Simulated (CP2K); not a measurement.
# C9H18O (2-nonanone), step by step, part 3 of 3

CP2K 2026.2. Earlier steps stand in the parts before.

## 4. The doublet cation: a structure relaxation at MNDO (run 3)

Input file run.inp:

```
&FORCE_EVAL
   METHOD Quickstep
   &DFT
      CHARGE 1
      MULTIPLICITY 2
      UKS T
      &QS
         METHOD MNDO
         EPS_DEFAULT 1.0E-10
         &SE
            &COULOMB
               CUTOFF [angstrom] 50
               RC_RANGE [angstrom] 0
            &END COULOMB
            &EXCHANGE
               CUTOFF [angstrom] 50
               RC_RANGE [angstrom] 0
            &END EXCHANGE
         &END SE
      &END QS
      # isolated system
      &POISSON
         PERIODIC NONE
         POISSON_SOLVER ANALYTIC
      &END POISSON
      # SCF settings
      &SCF
         SCF_GUESS ATOMIC
         EPS_SCF 1.0E-07
         MAX_SCF 100
         &DIAGONALIZATION
            ALGORITHM STANDARD
         &END DIAGONALIZATION
         &MIXING
            METHOD DIRECT_P_MIXING
            ALPHA 0.4
         &END MIXING
      &END SCF
      # extra output
      &PRINT
         &MOMENTS
            PERIODIC F
            REFERENCE COM
            MAX_MOMENT 1
         &END MOMENTS
         &MULLIKEN OFF
         &END MULLIKEN
         &HIRSHFELD OFF
         &END HIRSHFELD
      &END PRINT
   &END DFT
   # structure
   &SUBSYS
      # box in angstrom
      &CELL
         ABC 12.6 12.5 17.2
         PERIODIC NONE
      &END CELL
      &COORD
         C      4.672556     7.121126    12.020792
         C      5.543648     5.969141    11.515184
         C      6.629872     6.315054    10.477659
         C      6.129487     6.683863     9.066161
         C      7.259601     6.809774     8.024397
         C      6.851096     7.323427     6.629321
         C      5.958582     6.436722     5.741245
         C      6.466755     5.015647     5.449849
         C      7.656128     4.839478     4.507126
         O      5.912272     4.039342     5.945959
         H      3.983466     7.499345    11.239045
         H      4.048788     6.779973    12.873390
         H      5.282699     7.975692    12.377242
         H      6.060490     5.518384    12.395991
         H      4.884174     5.166608    11.111924
         H      7.258439     7.146234    10.872486
         H      7.304651     5.429431    10.404880
         H      5.571891     7.646863     9.114550
         H      5.399112     5.915914     8.725733
         H      8.031372     7.518355     8.409447
         H      7.777177     5.829380     7.922339
         H      6.329143     8.302400     6.745425
         H      7.789107     7.555166     6.071416
         H      4.938569     6.383123     6.185288
         H      5.827034     6.957135     4.762882
         H      8.604536     4.981626     5.064245
         H      7.675688     3.826784     4.057083
         H      7.628170     5.571793     3.676320
      &END COORD
      &TOPOLOGY
         &CENTER_COORDINATES
         &END CENTER_COORDINATES
      &END TOPOLOGY
   &END SUBSYS
&END FORCE_EVAL

# ionic moves
&MOTION
   &GEO_OPT
      OPTIMIZER LBFGS
      MAX_ITER 100
      MAX_FORCE 4.5E-04
      RMS_FORCE 3.0E-04
   &END GEO_OPT
   &PRINT
      &TRAJECTORY
         &EACH
            GEO_OPT 1
         &END EACH
      &END TRAJECTORY
      &FORCES ON
         &EACH
            GEO_OPT 1
         &END EACH
      &END FORCES
      &RESTART OFF
      &END RESTART
      &RESTART_HISTORY OFF
      &END RESTART_HISTORY
   &END PRINT
&END MOTION

&GLOBAL
   PROJECT_NAME run
   RUN_TYPE GEO_OPT
   PRINT_LEVEL LOW
&END GLOBAL
```

Launch:

```sh
OMP_NUM_THREADS=1 cp2k.psmp run.inp > run.out
```

Log:

```text
CP2K| version string:                                       CP2K version 2026.2
 CP2K| Input file name                                                   run.inp

 GLOBAL| Basis set file name                                           BASIS_SET
 GLOBAL| Potential file name                                           POTENTIAL
 GLOBAL| Coordinate file name                                      __STD_INPUT__
 GLOBAL| Method name                                                        CP2K
 GLOBAL| Project name                                                        run
 GLOBAL| Run type                                                        GEO_OPT
 GLOBAL| FFT library                                                       FFTW3
 GLOBAL| Diagonalization library                                       ScaLAPACK
 GLOBAL| Global print level                                                  LOW
 GLOBAL| Total number of message passing processes                             1
 GLOBAL| Number of threads for this process                                    1
 GLOBAL| CPU model name                                                  UNKNOWN

 GENERATE|  Preliminary Number of Bonds generated:                             0
 GENERATE|  Achieved consistency in connectivity generation.

                                   2008 - 2015

 SEMIEMPIRICAL|                             Coulomb Integral cutoff/taper values
 SEMIEMPIRICAL| Cutoff [a.u.]                                             94.486
 SEMIEMPIRICAL| Taper  [a.u.]                                             94.486
 SEMIEMPIRICAL| Range  [a.u.]                                              0.000

 SEMIEMPIRICAL|                            Exchange Integral cutoff/taper values
 SEMIEMPIRICAL| Cutoff [a.u.]                                             94.486
 SEMIEMPIRICAL| Taper  [a.u.]                                             94.486
 SEMIEMPIRICAL| Range  [a.u.]                                              0.000

 TOTAL NUMBERS AND MAXIMUM NUMBERS

  Total number of            - Atomic kinds:                                   3
                             - Atoms:                                         28
                             - Shell sets:                                    38
                             - Shells:                                        38
                             - Primitive Cartesian functions:                228
                             - Cartesian basis functions:                     58
                             - Spherical basis functions:                     58

  Maximum angular momentum of the orbital basis functions:                     1

 SCF PARAMETERS         Density guess:                                    ATOMIC
                        --------------------------------------------------------
                        max_scf:                                             100
                        max_scf_history:                                       0
                        max_diis:                                              4
                        --------------------------------------------------------
                        eps_scf:                                        1.00E-07
                        eps_scf_history:                                0.00E+00
                        eps_diis:                                       1.00E-01
                        eps_eigval:                                     1.00E-05
                        --------------------------------------------------------
                        level_shift [a.u.]:                             0.000000
                        --------------------------------------------------------
                        Mixing method:                           DIRECT_P_MIXING
                        --------------------------------------------------------
                        No outer SCF

 *******************************************************************************
 ***                     STARTING GEOMETRY OPTIMIZATION                      ***
 ***                                 L-BFGS                                  ***
 *******************************************************************************

 L-BFGS| RUNNING THE L-BFGS-B CODE
 L-BFGS| Machine precision = 2.220D-16

 L-BFGS| N =           84    M =            5
 L-BFGS| This problem is unconstrained.

 L-BFGS| At X0         0 variables are exactly at the bounds

 --------------------------
 OPTIMIZATION STEP:      1
 --------------------------

 Extrapolation method: initial_guess

 Spin 1

 Number of electrons:                                                         30
 Number of occupied orbitals:                                                 30
 Number of molecular orbitals:                                                30

 Spin 2

 Number of electrons:                                                         29
 Number of occupied orbitals:                                                 29
 Number of molecular orbitals:                                                29

 Number of orbital functions:                                                 58
 Number of independent orbital functions:                                     58

 SCF WAVEFUNCTION OPTIMIZATION

  Step     Update method      Time    Convergence         Total energy    Change
  ------------------------------------------------------------------------------
     1 P_Mix/Diag. 0.40E+00    0.0     0.39398410       -44.1302287545 -4.41E+01
     2 P_Mix/Diag. 0.40E+00    0.0     0.23706568       -50.3966171797 -6.27E+00
     3 P_Mix/Diag. 0.40E+00    0.0     0.14256144       -54.9988299039 -4.60E+00
     4 P_Mix/Diag. 0.40E+00    0.0     0.08576590       -58.0729475676 -3.07E+00
     5 DIIS/Diag.  0.37E-02    0.0     0.08585122       -60.0351603018 -1.96E+00
     6 DIIS/Diag.  0.50E-02    0.0     0.00691768       -63.1547872378 -3.12E+00
     7 DIIS/Diag.  0.63E-02    0.0     0.01436249       -63.1541665683  6.21E-04
     8 DIIS/Diag.  0.70E-02    0.0     0.02200871       -63.1516803159  2.49E-03
     9 DIIS/Diag.  0.93E-02    0.0     0.04838210       -63.1465668969  5.11E-03
    10 DIIS/Diag.  0.41E-02    0.0     0.00644042       -63.1550504028 -8.48E-03
    11 DIIS/Diag.  0.41E-02    0.0     0.02291664       -63.1560492988 -9.99E-04
    12 DIIS/Diag.  0.58E-02    0.0     0.04186821       -63.1615529466 -5.50E-03
    13 DIIS/Diag.  0.39E-02    0.0     0.02859155       -63.1517571466  9.80E-03
    14 DIIS/Diag.  0.36E-02    0.0     0.05662376       -63.1467638761  4.99E-03
    15 DIIS/Diag.  0.44E-02    0.0     0.02568931       -63.1417878171  4.98E-03
    16 DIIS/Diag.  0.49E-02    0.0     0.02818932       -63.1404147250  1.37E-03
    17 DIIS/Diag.  0.44E-02    0.0     0.01109100       -63.1418834068 -1.47E-03
    18 DIIS/Diag.  0.31E-02    0.0     0.02606378       -63.1437137016 -1.83E-03
    19 DIIS/Diag.  0.11E-02    0.0     0.01941431       -63.1438410046 -1.27E-04
    20 DIIS/Diag.  0.12E-02    0.0     0.01456341       -63.1434654281  3.76E-04
    21 DIIS/Diag.  0.90E-03    0.0     0.01956641       -63.1438049544 -3.40E-04
    22 DIIS/Diag.  0.59E-03    0.0     0.00541676       -63.1441919894 -3.87E-04
    23 DIIS/Diag.  0.35E-03    0.0     0.00413804       -63.1442937375 -1.02E-04
    24 DIIS/Diag.  0.28E-03    0.0     0.00129330       -63.1443249473 -3.12E-05
    25 DIIS/Diag.  0.26E-03    0.0     0.00246859       -63.1443521767 -2.72E-05
    26 DIIS/Diag.  0.26E-03    0.0     0.00186420       -63.1444022206 -5.00E-05
    27 DIIS/Diag.  0.27E-03    0.0     0.00294930       -63.1443774851  2.47E-05
    28 DIIS/Diag.  0.27E-03    0.0     0.00344121       -63.1443628268  1.47E-05
    29 DIIS/Diag.  0.25E-03    0.0     0.00261337       -63.1443894678 -2.66E-05
    30 DIIS/Diag.  0.23E-03    0.0     0.00176945       -63.1444090041 -1.95E-05
    31 DIIS/Diag.  0.22E-03    0.0     0.00278767       -63.1444256602 -1.67E-05
    32 DIIS/Diag.  0.22E-03    0.0     0.00911369       -63.1444549847 -2.93E-05
    33 DIIS/Diag.  0.20E-03    0.0     0.00571642       -63.1445522595 -9.73E-05
    34 DIIS/Diag.  0.20E-03    0.0     0.01679350       -63.1446112982 -5.90E-05
    35 DIIS/Diag.  0.17E-03    0.0     0.00415822       -63.1447609470 -1.50E-04
    36 DIIS/Diag.  0.18E-03    0.0     0.00672076       -63.1447327287  2.82E-05
    37 DIIS/Diag.  0.18E-03    0.0     0.00283673       -63.1447932864 -6.06E-05
    38 DIIS/Diag.  0.16E-03    0.0     0.00319416       -63.1448127902 -1.95E-05
    39 DIIS/Diag.  0.16E-03    0.0     0.00239305       -63.1447889892  2.38E-05
    40 DIIS/Diag.  0.16E-03    0.0     0.00474011       -63.1448067430 -1.78E-05
    41 DIIS/Diag.  0.15E-03    0.0     0.00338389       -63.1448449431 -3.82E-05
    42 DIIS/Diag.  0.16E-03    0.0     0.00332100       -63.1448199438  2.50E-05
    43 DIIS/Diag.  0.14E-03    0.0     0.00366024       -63.1448390990 -1.92E-05
    44 DIIS/Diag.  0.14E-03    0.0     0.00212226       -63.1448634360 -2.43E-05
    45 DIIS/Diag.  0.14E-03    0.0     0.00229805       -63.1448763237 -1.29E-05
    46 DIIS/Diag.  0.14E-03    0.0     0.00480100       -63.1448905713 -1.42E-05
    47 DIIS/Diag.  0.14E-03    0.0     0.00403945       -63.1449208921 -3.03E-05
    48 DIIS/Diag.  0.13E-03    0.0     0.00952706       -63.1449435855 -2.27E-05
    49 DIIS/Diag.  0.98E-04    0.0     0.00362402       -63.1449880312 -4.44E-05
    50 DIIS/Diag.  0.68E-04    0.0     0.00713397       -63.1450027165 -1.47E-05
    51 DIIS/Diag.  0.80E-04    0.0     0.00121619       -63.1450260368 -2.33E-05
    52 DIIS/Diag.  0.73E-04    0.0     0.00233676       -63.1450224528  3.58E-06
    53 DIIS/Diag.  0.68E-04    0.0     0.00245911       -63.1450174162  5.04E-06
    54 DIIS/Diag.  0.63E-04    0.0     0.00027139       -63.1450084976  8.92E-06
    55 DIIS/Diag.  0.65E-04    0.0     0.00380668       -63.1450099543 -1.46E-06
    56 DIIS/Diag.  0.80E-04    0.0     0.00008172       -63.1450170332 -7.08E-06
    57 DIIS/Diag.  0.81E-04    0.0     0.00106011       -63.1450169318  1.01E-07
    58 DIIS/Diag.  0.77E-04    0.0     0.00937035       -63.1450196148 -2.68E-06
    59 DIIS/Diag.  0.57E-04    0.0     0.00035348       -63.1450391791 -1.96E-05
    60 DIIS/Diag.  0.64E-04    0.0     0.00434833       -63.1450375661  1.61E-06
    61 DIIS/Diag.  0.58E-04    0.0     0.00073458       -63.1450337204  3.85E-06
    62 DIIS/Diag.  0.56E-04    0.0     0.00157004       -63.1450351790 -1.46E-06
    63 DIIS/Diag.  0.58E-04    0.0     0.00093544       -63.1450323664  2.81E-06
    64 DIIS/Diag.  0.61E-04    0.0     0.00133193       -63.1450325382 -1.72E-07
    65 DIIS/Diag.  0.72E-04    0.0     0.00151623       -63.1450376000 -5.06E-06
    66 DIIS/Diag.  0.51E-04    0.0     0.00368407       -63.1450312530  6.35E-06
    67 DIIS/Diag.  0.41E-04    0.0     0.00279896       -63.1450380332 -6.78E-06
    68 DIIS/Diag.  0.33E-04    0.0     0.00110173       -63.1450417049 -3.67E-06
    69 DIIS/Diag.  0.28E-04    0.0     0.00083238       -63.1450428684 -1.16E-06
    70 DIIS/Diag.  0.18E-04    0.0     0.00016780       -63.1450436768 -8.08E-07
    71 DIIS/Diag.  0.17E-04    0.0     0.00019201       -63.1450438228 -1.46E-07
    72 DIIS/Diag.  0.16E-04    0.0     0.00035511       -63.1450440166 -1.94E-07
    73 DIIS/Diag.  0.17E-04    0.0     0.00037443       -63.1450436551  3.62E-07
    74 DIIS/Diag.  0.17E-04    0.0     0.00007357       -63.1450433121  3.43E-07
    75 DIIS/Diag.  0.17E-04    0.0     0.00010059       -63.1450432706  4.16E-08
    76 DIIS/Diag.  0.17E-04    0.0     0.00031560       -63.1450433167 -4.62E-08
    77 DIIS/Diag.  0.16E-04    0.0     0.00049392       -63.1450435414 -2.25E-07
    78 DIIS/Diag.  0.15E-04    0.0     0.00031548       -63.1450439010 -3.60E-07
    79 DIIS/Diag.  0.14E-04    0.0     0.00017404       -63.1450441201 -2.19E-07
    80 DIIS/Diag.  0.14E-04    0.0     0.00000509       -63.1450440316  8.85E-08
    81 DIIS/Diag.  0.14E-04    0.0     0.00014901       -63.1450440306  9.52E-10
    82 DIIS/Diag.  0.15E-04    0.0     0.00044468       -63.1450439783  5.23E-08
    83 DIIS/Diag.  0.13E-04    0.0     0.00052804       -63.1450441370 -1.59E-07
    84 DIIS/Diag.  0.12E-04    0.0     0.00007874       -63.1450443382 -2.01E-07
    85 DIIS/Diag.  0.11E-04    0.0     0.00040311       -63.1450443738 -3.56E-08
    86 DIIS/Diag.  0.12E-04    0.0     0.00014901       -63.1450441765  1.97E-07
    87 DIIS/Diag.  0.12E-04    0.0     0.00025610       -63.1450441939 -1.74E-08
    88 DIIS/Diag.  0.12E-04    0.0     0.00047738       -63.1450442977 -1.04E-07
    89 DIIS/Diag.  0.11E-04    0.0     0.00067433       -63.1450444847 -1.87E-07
    90 DIIS/Diag.  0.93E-05    0.0     0.00027404       -63.1450447514 -2.67E-07
    91 DIIS/Diag.  0.81E-05    0.0     0.00060403       -63.1450448440 -9.26E-08
    92 DIIS/Diag.  0.52E-05    0.0     0.00010743       -63.1450449999 -1.56E-07
    93 DIIS/Diag.  0.46E-05    0.0     0.00002708       -63.1450450282 -2.83E-08
    94 DIIS/Diag.  0.46E-05    0.0     0.00032867       -63.1450450216  6.62E-09
    95 DIIS/Diag.  0.48E-05    0.0     0.00008360       -63.1450450364 -1.49E-08
    96 DIIS/Diag.  0.44E-05    0.0     0.00001972       -63.1450450391 -2.62E-09
    97 DIIS/Diag.  0.37E-05    0.0     0.00004179       -63.1450450411 -2.05E-09
    98 DIIS/Diag.  0.31E-05    0.0     0.00002263       -63.1450450466 -5.44E-09
    99 DIIS/Diag.  0.29E-05    0.0     0.00002780       -63.1450450502 -3.66E-09
   100 DIIS/Diag.  0.25E-05    0.0     0.00000875       -63.1450450560 -5.81E-09

  Leaving inner SCF loop after reaching   100 steps.

  Core-core repulsion energy [eV]:                           7246.26719051769487
  Core Hamiltonian energy [eV]:                             -2609.56472117059548
  Two-electron integral energy [eV]:                       -12709.93305801248061
  Electronic energy [eV]:                                   -8964.53125017683669

  Total energy [eV]:                                        -1718.26405965914068

  Atomic reference energy [eV]:                              1726.63248599811413
  Heat of formation [kcal/mol]:                               192.98051115743095

 *******************************************************************************
 *   ___                                                                       *
 *  /   \                                                                      *
 * [ABORT]                                                                     *
 *  \___/     SCF run NOT converged. To continue the calculation regardless,   *
 *    |             please set the keyword IGNORE_CONVERGENCE_FAILURE.         *
 *  O/|                                                                        *
 * /| |                                                                        *
 * / \                                                            qs_scf.F:702 *
 *******************************************************************************

 ===== Routine Calling Stack =====

            8 scf_env_do_scf
            7 qs_energies
            6 qs_forces
            5 cp_eval_at
            4 cp_opt_gopt_step
            3 geoopt_lbfgs
            2 cp_geo_opt
            1 CP2K

Program received signal SIGABRT: Process abort signal.

Backtrace for this error:
#0  0x59b5350df957 in ???
#1  0x59b555994cac in __pthread_kill_implementation
#2  0x59b55593bfb7 in raise
#3  0x59b555925d37 in abort
#4  0x59b5357b2d83 in ???
#5  0x59b5357b4297 in ???
#6  0x59b5366899ab in ???
#7  0x59b536693c7b in ???
#8  0x59b53650555b in ???
#9  0x59b535394d13 in ???
#10  0x59b53518a0cf in ???
#11  0x59b536c5f98b in ???
#12  0x59b536c4c777 in ???
#13  0x59b536c5abc3 in ???
#14  0x59b536c4b537 in ???
#15  0x59b536c5ed83 in ???
#16  0x59b535a66f57 in ???
#17  0x59b535a69d0b in ???
#18  0x59b535180db3 in ???
#19  0x59b53517ef13 in ???
#20  0x59b555926573 in __libc_start_call_main
#21  0x59b555926657 in __libc_start_main_impl
#22  0x59b53517f06f in ???
#23  0xffffffffffffffff in ???
```

Run time: 0.58 s. Hardware: 1 thread of Arm Neoverse V2, shared host.

The iterations ended before the threshold was met.

## 5. What came out

The summary covers parts 1 to 3.

| quantity | value |
| --- | --- |
| run 1, MNDO: total energy at the end | -63.57330 Eh |
| run 1, MNDO: dipole moment | 2.38 D |
| run 1, MNDO: heat of formation | -75.8 kcal/mol |
| doublet cation, run 2 | no result (not converged) |
| doublet cation, run 3 | no result (not converged) |

The optimisation (run 1, MNDO) took 71 steps. The measured heat of formation at 298 K is -81.4 kcal/mol (CRC Handbook of Chemistry and Physics); the method is off by +5.7 kcal/mol. 2 of the 3 runs did not end normally.
